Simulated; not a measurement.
# Li2ThN2 (P-3m1): the equilibrium volume, part 3 of 3

At what volume is Li2ThN2 (P-3m1) free of pressure?

DFT PBEsol, scalar-relativistic, plane waves, PAW. The steps go on from the part before.

## Step 6: Next volume: 12.749 Å³/atom, shape and atoms relaxed (PBEsol, 6×6×4 mesh)

input.yaml reads:

```yaml
crystal:
  lattice:
    - [3.6663187229, 0.0, 0.0]
    - [-1.8331593614, 3.1751251524, 0.0]
    - [0.0, 0.0, 5.4760258115]
  atoms:
    - { symbol: Li, position: [0.3333333333, 0.6666666667, 0.4043977311] }
    - { symbol: Li, position: [0.6666666667, 0.3333333333, 0.5956022689] }
    - { symbol: "N", position: [0.3333333333, 0.6666666667, 0.7732474688] }
    - { symbol: "N", position: [0.6666666667, 0.3333333333, 0.2267525312] }
    - { symbol: Th, position: [0.0, 0.0, 0.0] }
basis:
  ecutwfc: 420
  ecutrho_ratio: 4
kpoints:
  mp_grid: { grid: [6, 6, 4] }
hamiltonian:
  xc: pbesol
scf:
  occupations: { method: gaussian, width: 0.05 }
output:
  forces: true
  stress: true
  eigenvalues: true
relax:
  f_tol: 0.01
  max_steps: 40
  cell: { stress_tol: 0.1, fix: [volume] }
```

Run with:

```sh
> dft run input.yaml --threads 8 --pin off --max-ram 12288MiB --backend cpu --events-out ev --progress --plain --runs-dir out
```

Standard output:

```text
Warning: RAYON_NUM_THREADS=8 ignored (pool sized by the plan → 8); use --threads N
Engine: dft, aarch64-unknown-linux-gnu
Pseudopotentials: kind: paw
Pseudopotential: Li, paw, valence charge 3, recommended cutoff 420 eV (normal), Li.paw
Pseudopotential: N, paw, valence charge 5, recommended cutoff 420 eV (normal), N.paw
Pseudopotential: Th, paw, valence charge 12, recommended cutoff 420 eV (normal), Th.paw
Functional definition: PBEsol
  exchange = pbesol_x
  correlation = pbesol_c
Crystal: 5 atoms, lattice volume = 63.747 Å³
Basis set: ecut = 420 eV, 1219 PW (Γ), exchange–correlation on 50×50×80 points (8 copies of the dense FFT grid, shifted against one another)
Bands: 19, of which v1, the nominal top of the filled ones, is band 14 counted from 1 (13 counted from 0)
Symmetry: 12 space group operations
Space group: P-3m1 (ITA 164), of the structure as read, at distance tolerance 4.0e-5 Å
k-points: 24 of 144
Non-local potential: Li, projectors of the file, l = 0: 3, l = 1: 2, l = 2: 1
Non-local potential: N, projectors of the file, l = 0: 2, l = 1: 2, l = 2: 1
Non-local potential: Th, projectors of the file, l = 0: 3, l = 1: 2, l = 2: 2, l = 3: 3
PAW form: soft (Blöchl's): semilocal exchange-correlation on the pseudo side does not see the compensation charge
PAW frozen core: N, regenerated for the run's functional, and the local potential with it (the file was generated under x = pbe(κ = 0.804, μ = 0.2195149727645171), c = pbe(β = 0.06672455060314922))
PAW frozen core: Th, regenerated for the run's functional, and the local potential with it (the file was generated under x = pbe(κ = 0.804, μ = 0.2195149727645171), c = pbe(β = 0.06672455060314922))
PAW one-centre angular grid: Li, 110 points (default); XC on 64 Gauss nodes
PAW one-centre angular grid: N, 110 points (default); XC on 64 Gauss nodes
PAW one-centre angular grid: Th, 590 points (default); XC on 64 Gauss nodes
Initial density: superposition of atomic densities (neutral atoms: chi_scale 0, normalization atom), corrected by the library's trained network
Initial wavefunctions: pseudopotential atomic-orbital guess
Functional: x = pbesol(κ = 0.804, μ = 0.12345679012345678), c = pbesol(β = 0.046)
SCF iter   1: F=—  HF=-14224.701375 eV  |F-HF|=—  |Δ(HF+E_count)|=         —  Δρ=1.32e-2  dr2=1.34e-1  ethr=1.77e-3  ⟨swp⟩=5.7  Hψ=2218  notcnv=0
preconditioner: auto → Resta (q_TF=auto, 2.379 Å⁻¹)  ε∞=4.8  [insulator: Δε(μ)=2.077 eV  Ē_g=11.130 eV  σ=0.050 eV  W_gap=1.00  n_scr=22 (ndim 8)  ℏωp=21.8 eV  f_vac=0.000  D(μ)=0.00/eV (n_scr^D=0)  ε∞_Penn≈4.8]
SCF iter   2: F=—  HF=-14224.674017 eV  |F-HF|=—  |Δ(HF+E_count)|=   2.74e-2  Δρ=4.48e-3  dr2=1.27e-2  ethr=4.79e-4  ⟨swp⟩=2.0  Hψ=893  notcnv=0  defer=24
SCF iter   3: F=—  HF=-14224.671478 eV  |F-HF|=—  |Δ(HF+E_count)|=   2.54e-3  Δρ=1.29e-3  dr2=1.10e-3  ethr=4.52e-5  ⟨swp⟩=2.0  Hψ=685  notcnv=0  defer=24
SCF iter   4: F=—  HF=-14224.671292 eV  |F-HF|=—  |Δ(HF+E_count)|=   1.86e-4  Δρ=2.33e-4  dr2=4.55e-5  ethr=3.92e-6  ⟨swp⟩=2.0  Hψ=766  notcnv=0  defer=24
SCF iter   5: F=—  HF=-14224.671276 eV  |F-HF|=—  |Δ(HF+E_count)|=   1.60e-5  Δρ=4.09e-5  dr2=1.29e-6  ethr=1.63e-7  ⟨swp⟩=2.2  Hψ=636  notcnv=0  defer=20
SCF iter   6: F=—  HF=-14224.671276 eV  |F-HF|=—  |Δ(HF+E_count)|=   3.27e-7  Δρ=1.24e-5  dr2=1.25e-7  ethr=3.57e-10  ⟨swp⟩=9.2  Hψ=2231  notcnv=0
SCF iter   7: F=-14224.671276 eV  HF=-14224.671276 eV  |F-HF|=1.18e-9  |Δ(HF+E_count)|=   5.92e-8  Δρ=2.26e-6  dr2=3.48e-9  ethr=3.57e-10  ⟨swp⟩=3.8  Hψ=1293  notcnv=0
SCF 1 converged in 7 iterations: F = -14224.671276 eV  dr2 = 3.48e-9
relax step   1: F+E_penalty+E_count = -14224.67127630 eV  Δ(F+E_penalty+E_count) = +0.000e0 eV  max|allowed force component| = 5.030e-2 eV/Å  Δτ_max = 0.0000 Å  P = +0.145 GPa  Ω = 63.747 Å³  fix = [volume]  reactions: volume +0.145 GPa  (7 SCF iters, dr2 threshold 1.00e-7 eV, accepted)
[... 10 lines left out ...]
relax step   2: F+E_penalty+E_count = -14224.67135867 eV  Δ(F+E_penalty+E_count) = -8.237e-5 eV  max|allowed force component| = 2.903e-2 eV/Å  Δτ_max = 0.0049 Å  P = -0.094 GPa  Ω = 63.747 Å³  energy of the carried Pulay correction = -1.979e-17 eV  fix = [volume]  reactions: volume -0.094 GPa  (5 SCF iters, dr2 threshold 1.58e-7 eV, accepted)
[... 7 lines left out ...]
relax step   3: F+E_penalty+E_count = -14224.67149969 eV  Δ(F+E_penalty+E_count) = -1.410e-4 eV  max|allowed force component| = 7.752e-3 eV/Å  Δτ_max = 0.0025 Å  P = +0.006 GPa  Ω = 63.747 Å³  energy of the carried Pulay correction = +6.133e-15 eV  fix = [volume]  reactions: volume +0.006 GPa  (4 SCF iters, dr2 threshold 5.27e-8 eV, accepted)
[... 8 lines left out ...]
relax step   4: F+E_penalty+E_count = -14224.67150211 eV  Δ(F+E_penalty+E_count) = -2.421e-6 eV  max|allowed force component| = 7.763e-3 eV/Å  Δτ_max = 0.0000 Å  P = +0.006 GPa  Ω = 63.747 Å³  fix = [volume]  reactions: volume +0.006 GPa  stress off target by 3.98e-2 GPa on what of the cell is left free  SCF on the basis re-selected at this cell (its energy is not comparable with the rows above)  (4 SCF iters)
basis re-selected at this cell: Δ(F+E_penalty+E_count) = -2.421e-6 eV, ΔP = -0.001 GPa vs the last step (what re-selecting the basis moved, of the pressure what is left beyond the Pulay correction that the steps carried, after the strain that the cell walked since its last selection, with what the two solves' SCF thresholds leave and, on support functions, any second-order correction that the steps lacked; it is no measure of the basis error at this ecutwfc). This SCF's stress stands 3.98e-2 GPa from its target on what of the cell is left free (relax.cell.stress_tol is 1.00e-1 GPa) and its largest allowed force component is 7.76e-3 eV/Å (relax.f_tol is 1.00e-2 eV/Å): within both
SCF converged after 4 iterations
Free energy (F): -14224.671502 eV
Harris-Foulkes:  -14224.671502 eV  (|F-HF|=9.09e-12)
Internal energy: -14224.671502 eV  (E = F + TS)
E sigma→0 (E₀):  -14224.671502 eV
Fermi energy:    10.823483 eV
--- Per-component energies (eV) ---
  E_band       = -140.340655
  E_kinetic    = 532.966323
  E_local      = -981.333301  (includes V_loc(G=0)·N_el)
  E_nonlocal   = 185.770362
  E_hartree    = 295.797572
  E_xc         = -529.308749
  E_vxc        = -361.212681  (∫ρ·V_xc dr)
  E_paw        = -12157.125329  (= ΣΔE_a)
  E_vpaw       = -108.126653  (= ΣTr[D̂ρ^β])
  E_aug_tail   = 0.000229  (compensation charges beyond the density's cutoff)
  E_ewald      = -1571.632136
  E_core_change = 0.193526  (= ΣΔE_core)
  E_smearing   = -0.000000  (= −TS)
  E_closure    = -0.000000  (closes the sum)
  Σ components = -14224.671502   (vs F -14224.671502, Δ=0.00e0)
--- Forces (eV/Å), atoms counted from 1 ---
  atom   1  Li    -0.00000000     0.00000000     0.00776331
  atom   2  Li     0.00000000    -0.00000000    -0.00776331
  atom   3  N      0.00000000    -0.00000000    -0.00406457
  atom   4  N     -0.00000000     0.00000000     0.00406457
  atom   5  Th     0.00000000     0.00000000     0.00000000
  max |Σ_I F_I| component: 9.25e-18 eV/Å
--- Stress (GPa, compression-positive) ---
        0.025832       0.000000       0.000000
       -0.000000       0.025832       0.000000
        0.000000       0.000000      -0.033867
  P = ⅓ Tr σ = 0.0059 GPa (0.059 kbar)
--- Band table (eV; the first three rows and the last of 24) ---
  k-point 0: bands = ["-34.3726", "-34.2387", "-27.6371", "-6.9430", "-5.0704", "-5.0704", "-2.7967", "-0.4611", "5.9082", "7.1684", "7.1684", "8.4367", "8.9576", "8.9576", "12.8025", "13.0791", "14.2155", "14.2155", "14.2400"]
  k-point 1: bands = ["-34.3725", "-34.2389", "-27.6372", "-6.9577", "-5.0696", "-5.0696", "-2.7461", "-0.5205", "6.2444", "7.2315", "7.2315", "8.0465", "8.8325", "8.8325", "12.7488", "13.4661", "14.0006", "14.0006", "14.3545"]
  k-point 2: bands = ["-34.3723", "-34.2390", "-27.6373", "-6.9722", "-5.0688", "-5.0688", "-2.6938", "-0.5812", "6.9459", "7.2878", "7.3036", "7.3036", "8.7001", "8.7001", "12.6438", "13.8763", "13.8763", "14.3543", "14.3850"]
  k-point 23: bands = ["-34.3035", "-34.3035", "-27.4785", "-7.0073", "-7.0073", "-5.8361", "-1.3346", "-1.3346", "7.7052", "7.7825", "7.7825", "8.3230", "8.3230", "8.7157", "12.9168", "13.1390", "13.1390", "13.2660", "14.4300"]
--- Relaxed structure (3 steps of the walk, 3 accepted, 1 SCFs on fresh bases) ---
  F+E_penalty+E_count = -14224.67150211 eV   max|allowed force component| = 7.763e-3 eV/Å   (the final SCF, on the basis selected at the relaxed cell)
  cell:  # Å, volume = 63.7465 Å³
    - [3.667902976547985, -2.888007197609226e-11, -1.5225725022338714e-19]
    - [-1.8339514882489818, 3.1764971563215534, 5.075241674082463e-20]
    - [-2.2741193421211975e-19, -4.376544714343504e-20, 5.471296384155477]
  atoms:
    - { symbol: Li, position: [0.33333333333333337, 0.6666666666666667, 0.4039741380403251] }
    - { symbol: Li, position: [0.6666666666666667, 0.3333333333333334, 0.596025861959675] }
    - { symbol: N, position: [0.33333333333333337, 0.6666666666666667, 0.77272545177825] }
    - { symbol: N, position: [0.6666666666666667, 0.3333333333333334, 0.22727454822175017] }
    - { symbol: Th, position: [4.658424036994099e-35, 7.215634197226012e-35, 2.897817305224548e-70] }
```

It took 1.9 s on 8 threads of Arm Neoverse V1, shared host; peak memory 0.44 GiB.

Relaxation path:

```
step  energy from step 1 (meV/atom)  largest force component (eV/Å)  pressure (GPa)  volume (Å³/atom)
   1                            0.0                           0.050            0.15            12.749
   2                            0.0                           0.029           -0.09            12.749
   3                            0.0                           0.008            0.01            12.749
   4                            0.0                           0.008            0.01            12.749
```

Step 1 is the start. Step 4 repeats the geometry before it on a plane-wave basis chosen anew for the final cell, which leaves the energy as it was.

In short: volume 12.749 Å³/atom, pressure 0.01 GPa, mesh gap 2.21 eV.

## Step 7: The same volume again, shape and atoms relaxed

input.yaml reads:

```yaml
crystal:
  lattice:
    - [3.6679029765, 0.0, 0.0]
    - [-1.8339514882, 3.1764971563, 0.0]
    - [0.0, 0.0, 5.4712963842]
  atoms:
    - { symbol: Li, position: [0.3333333333, 0.6666666667, 0.403974138] }
    - { symbol: Li, position: [0.6666666667, 0.3333333333, 0.596025862] }
    - { symbol: "N", position: [0.3333333333, 0.6666666667, 0.7727254518] }
    - { symbol: "N", position: [0.6666666667, 0.3333333333, 0.2272745482] }
    - { symbol: Th, position: [0.0, 0.0, 0.0] }
basis:
  ecutwfc: 420
  ecutrho_ratio: 4
kpoints:
  mp_grid: { grid: [6, 6, 4] }
hamiltonian:
  xc: pbesol
scf:
  occupations: { method: gaussian, width: 0.05 }
output:
  forces: true
  stress: true
  eigenvalues: true
relax:
  f_tol: 0.01
  max_steps: 40
  cell: { stress_tol: 0.1, fix: [volume] }
```

Run with:

```sh
> dft run input.yaml --threads 8 --pin off --max-ram 12288MiB --backend cpu --events-out ev --progress --plain --runs-dir out
```

Standard output:

```text
Warning: RAYON_NUM_THREADS=8 ignored (pool sized by the plan → 8); use --threads N
[... 8 set-up lines as earlier in the session ...]
Crystal: 5 atoms, lattice volume = 63.747 Å³
Basis set: ecut = 420 eV, 1219 PW (Γ), exchange–correlation on 50×50×80 points (8 copies of the dense FFT grid, shifted against one another)
Bands: 19, of which v1, the nominal top of the filled ones, is band 14 counted from 1 (13 counted from 0)
[... 2 set-up lines as earlier in the session ...]
k-points: 24 of 144
[... 12 set-up lines as earlier in the session ...]
SCF iter   1: F=—  HF=-14224.701623 eV  |F-HF|=—  |Δ(HF+E_count)|=         —  Δρ=1.32e-2  dr2=1.34e-1  ethr=1.77e-3  ⟨swp⟩=5.6  Hψ=2211  notcnv=0
preconditioner: auto → Resta (q_TF=auto, 2.379 Å⁻¹)  ε∞=4.8  [insulator: Δε(μ)=2.074 eV  Ē_g=11.124 eV  σ=0.050 eV  W_gap=1.00  n_scr=22 (ndim 8)  ℏωp=21.8 eV  f_vac=0.000  D(μ)=0.00/eV (n_scr^D=0)  ε∞_Penn≈4.8]
SCF iter   2: F=—  HF=-14224.674258 eV  |F-HF|=—  |Δ(HF+E_count)|=   2.74e-2  Δρ=4.48e-3  dr2=1.27e-2  ethr=4.79e-4  ⟨swp⟩=2.0  Hψ=891  notcnv=0  defer=24
SCF iter   3: F=—  HF=-14224.671707 eV  |F-HF|=—  |Δ(HF+E_count)|=   2.55e-3  Δρ=1.28e-3  dr2=1.10e-3  ethr=4.54e-5  ⟨swp⟩=2.0  Hψ=683  notcnv=0  defer=24
SCF iter   4: F=—  HF=-14224.671519 eV  |F-HF|=—  |Δ(HF+E_count)|=   1.88e-4  Δρ=2.33e-4  dr2=4.60e-5  ethr=3.91e-6  ⟨swp⟩=2.0  Hψ=766  notcnv=0  defer=24
SCF iter   5: F=—  HF=-14224.671502 eV  |F-HF|=—  |Δ(HF+E_count)|=   1.71e-5  Δρ=4.12e-5  dr2=1.30e-6  ethr=1.64e-7  ⟨swp⟩=2.2  Hψ=638  notcnv=0  defer=20
SCF iter   6: F=—  HF=-14224.671502 eV  |F-HF|=—  |Δ(HF+E_count)|=   3.36e-7  Δρ=1.24e-5  dr2=1.26e-7  ethr=3.57e-10  ⟨swp⟩=9.1  Hψ=2185  notcnv=0
SCF iter   7: F=-14224.671502 eV  HF=-14224.671502 eV  |F-HF|=1.20e-9  |Δ(HF+E_count)|=   6.04e-8  Δρ=2.26e-6  dr2=3.44e-9  ethr=3.57e-10  ⟨swp⟩=3.7  Hψ=1307  notcnv=0
SCF 1 converged in 7 iterations: F = -14224.671502 eV  dr2 = 3.44e-9
relax step   1: F+E_penalty+E_count = -14224.67150211 eV  Δ(F+E_penalty+E_count) = +0.000e0 eV  max|allowed force component| = 7.774e-3 eV/Å  Δτ_max = 0.0000 Å  P = +0.006 GPa  Ω = 63.747 Å³  fix = [volume]  reactions: volume +0.006 GPa  (7 SCF iters, dr2 threshold 1.00e-7 eV, accepted)
Initial density: handed on by an earlier stage of this run
Initial wavefunctions: pseudopotential atomic-orbital guess (no wavefunctions were taken with the density)
iter 1 solved again at ethr=6.58e-8 eV; its pass at ethr=3.10e-3 eV (dr2=1.84e-5 eV) is discarded
SCF iter   1: F=—  HF=-14224.671522 eV  |F-HF|=—  |Δ(HF+E_count)|=         —  Δρ=3.31e-6  dr2=5.52e-9  ethr=6.58e-8  ⟨swp⟩=3.5  Hψ=3518  notcnv=0
preconditioner: auto → Resta (q_TF=auto, 2.379 Å⁻¹)  ε∞=4.8  [insulator: Δε(μ)=2.215 eV  Ē_g=11.212 eV  σ=0.050 eV  W_gap=1.00  n_scr=22 (ndim 8)  ℏωp=21.8 eV  f_vac=0.000  D(μ)=0.00/eV (n_scr^D=0)  ε∞_Penn≈4.8]
SCF iter   2: F=—  HF=-14224.671502 eV  |F-HF|=—  |Δ(HF+E_count)|=   2.04e-5  Δρ=1.88e-6  dr2=1.95e-9  ethr=1.97e-11  ⟨swp⟩=3.4  Hψ=1031  notcnv=0
SCF iter   3: F=—  HF=-14224.671502 eV  |F-HF|=—  |Δ(HF+E_count)|=  4.78e-10  Δρ=9.99e-7  dr2=6.38e-10  ethr=6.97e-12  ⟨swp⟩=2.0  Hψ=600  notcnv=0
SCF iter   4: F=-14224.671502 eV  HF=-14224.671502 eV  |F-HF|=4.18e-11  |Δ(HF+E_count)|=  3.55e-10  Δρ=4.97e-7  dr2=1.34e-10  ethr=1.00e-12  ⟨swp⟩=3.5  Hψ=1792  notcnv=0
SCF 2 converged in 4 iterations: F = -14224.671502 eV  dr2 = 1.34e-10
relax step   2: F+E_penalty+E_count = -14224.67150211 eV  Δ(F+E_penalty+E_count) = -7.149e-10 eV  max|allowed force component| = 7.761e-3 eV/Å  Δτ_max = 0.0000 Å  P = +0.006 GPa  Ω = 63.747 Å³  fix = [volume]  reactions: volume +0.006 GPa  stress off target by 3.98e-2 GPa on what of the cell is left free  SCF on the basis re-selected at this cell (its energy is not comparable with the rows above)  (4 SCF iters)
basis re-selected at this cell: Δ(F+E_penalty+E_count) = -7.149e-10 eV, ΔP = +0.000 GPa vs the last step (what re-selecting the basis moved, of the pressure what is left beyond the Pulay correction that the steps carried, after the strain that the cell walked since its last selection, with what the two solves' SCF thresholds leave and, on support functions, any second-order correction that the steps lacked; it is no measure of the basis error at this ecutwfc). This SCF's stress stands 3.98e-2 GPa from its target on what of the cell is left free (relax.cell.stress_tol is 1.00e-1 GPa) and its largest allowed force component is 7.76e-3 eV/Å (relax.f_tol is 1.00e-2 eV/Å): within both
SCF converged after 4 iterations
Free energy (F): -14224.671502 eV
Harris-Foulkes:  -14224.671502 eV  (|F-HF|=4.18e-11)
Internal energy: -14224.671502 eV  (E = F + TS)
E sigma→0 (E₀):  -14224.671502 eV
Fermi energy:    10.823486 eV
--- Per-component energies (eV) ---
  E_band       = -140.340573
  E_kinetic    = 532.966232
  E_local      = -981.333095  (includes V_loc(G=0)·N_el)
  E_nonlocal   = 185.770352
  E_hartree    = 295.797440
  E_xc         = -529.308734
  E_vxc        = -361.212661  (∫ρ·V_xc dr)
  E_paw        = -12157.125316  (= ΣΔE_a)
  E_vpaw       = -108.126652  (= ΣTr[D̂ρ^β])
  E_aug_tail   = 0.000229  (compensation charges beyond the density's cutoff)
  E_ewald      = -1571.632136
  E_core_change = 0.193526  (= ΣΔE_core)
  E_smearing   = -0.000000  (= −TS)
  E_closure    = 0.000000  (closes the sum)
  Σ components = -14224.671502   (vs F -14224.671502, Δ=0.00e0)
--- Forces (eV/Å), atoms counted from 1 ---
  atom   1  Li    -0.00000000    -0.00000000     0.00776124
  atom   2  Li     0.00000000     0.00000000    -0.00776124
  atom   3  N      0.00000000     0.00000000    -0.00406091
  atom   4  N     -0.00000000    -0.00000000     0.00406091
  atom   5  Th     0.00000000     0.00000000     0.00000000
  max |Σ_I F_I| component: 1.39e-17 eV/Å
--- Stress (GPa, compression-positive) ---
        0.025852       0.000000      -0.000000
        0.000000       0.025852      -0.000000
       -0.000000      -0.000000      -0.033842
  P = ⅓ Tr σ = 0.0060 GPa (0.060 kbar)
--- Band table (eV; the first three rows and the last of 24) ---
  k-point 0: bands = ["-34.3726", "-34.2387", "-27.6371", "-6.9430", "-5.0704", "-5.0704", "-2.7967", "-0.4611", "5.9082", "7.1685", "7.1685", "8.4367", "8.9577", "8.9577", "12.8025", "13.0791", "14.2155", "14.2155", "14.2400"]
  k-point 1: bands = ["-34.3724", "-34.2389", "-27.6372", "-6.9577", "-5.0696", "-5.0696", "-2.7461", "-0.5205", "6.2444", "7.2316", "7.2316", "8.0465", "8.8326", "8.8326", "12.7488", "13.4661", "14.0006", "14.0006", "14.3545"]
  k-point 2: bands = ["-34.3723", "-34.2390", "-27.6373", "-6.9722", "-5.0688", "-5.0688", "-2.6938", "-0.5812", "6.9459", "7.2878", "7.3036", "7.3036", "8.7001", "8.7001", "12.6438", "13.8763", "13.8763", "14.3543", "14.3850"]
  k-point 23: bands = ["-34.3035", "-34.3035", "-27.4785", "-7.0073", "-7.0073", "-5.8361", "-1.3346", "-1.3346", "7.7052", "7.7825", "7.7825", "8.3230", "8.3230", "8.7157", "12.9168", "13.1390", "13.1390", "13.2660", "14.4300"]
--- Relaxed structure (1 steps of the walk, 1 accepted, 1 SCFs on fresh bases) ---
  F+E_penalty+E_count = -14224.67150211 eV   max|allowed force component| = 7.761e-3 eV/Å   (the final SCF, on the basis selected at the relaxed cell)
  cell:  # Å, volume = 63.7465 Å³
    - [3.6679029765198856, -2.886757204079932e-11, 0.0]
    - [-1.8339514882349428, 3.1764971562972124, 0.0]
    - [0.0, 0.0, 5.4712963842]
  atoms:
    - { symbol: Li, position: [0.33333333333333326, 0.6666666666666665, 0.403974138] }
    - { symbol: Li, position: [0.6666666666666666, 0.33333333333333326, 0.596025862] }
    - { symbol: N, position: [0.33333333333333326, 0.6666666666666665, 0.7727254517999999] }
    - { symbol: N, position: [0.6666666666666666, 0.33333333333333326, 0.22727454819999998] }
    - { symbol: Th, position: [0.0, 0.0, 0.0] }
```

Wall time 1.1 s (8 threads of Arm Neoverse V1, shared host); peak memory 0.43 GiB.

The steps of the relaxation:

```
step  energy from step 1 (meV/atom)  largest force component (eV/Å)  pressure (GPa)  volume (Å³/atom)
   1                            0.0                           0.008            0.01            12.749
   2                            0.0                           0.008            0.01            12.749
```

Step 1 is the start. Step 2 repeats the geometry before it on a plane-wave basis chosen anew for the final cell, which leaves the energy as it was. The run keeps the 12 symmetry operations that it found, so it can't reach a distortion that breaks them.

Result: volume 12.749 Å³/atom, pressure 0.01 GPa, mesh gap 2.21 eV.

## Step 8: Pressure against volume so far

```
step   level   mesh       relaxed  volume (Å³/atom)  pressure (GPa)
   2  PBEsol  6×6×4       nothing            14.232          -12.36
   3  PBEsol  6×6×4  shape, atoms            14.232          -10.22
   4  PBEsol  6×6×4  shape, atoms            13.521           -6.14
   5  PBEsol  6×6×4  shape, atoms            12.845           -0.87
   6  PBEsol  6×6×4  shape, atoms            12.749            0.01
   7  PBEsol  6×6×4  shape, atoms            12.749            0.01
```

The cell before and after:

| cell as typed | before | after | change |
| --- | --- | --- | --- |
| a (Å) | 3.804 | 3.668 | -3.6 % |
| b (Å) | 3.804 | 3.668 | -3.6 % |
| c (Å) | 5.679 | 5.471 | -3.7 % |
| volume (Å³/atom) | 14.232 | 12.749 | -10.4 % |
| shortest distance (Å) | 2.076 | 2.018 | -2.8 % |
| space group | P-3m1 | P-3m1 | same |

## Step 9: What came out

What follows sums up all 3 parts. Changes of volume or cell count from the first structure of part 1.

| quantity | value |
| --- | --- |
| volume | 12.749 Å³/atom |
| pressure | 0.01 GPa |
| conventional cell | a = 3.668 Å, b = 3.668 Å, c = 5.471 Å, α = 90.00°, β = 90.00°, γ = 120.00° |
| gap on the mesh | 2.21 eV |

Over the 6 runs shown the cell moved from 14.23 to 12.75 Å³/atom, a change of -10.4 %, where the pressure is zero within 0.01 GPa. Spin–orbit coupling is left out, though the cell holds Th; in elements this heavy it can shift levels and gaps by tenths of an eV.

These are semilocal Kohn-Sham gaps, which aren't the measured quantity. Such gaps usually fall short of the measured ones.
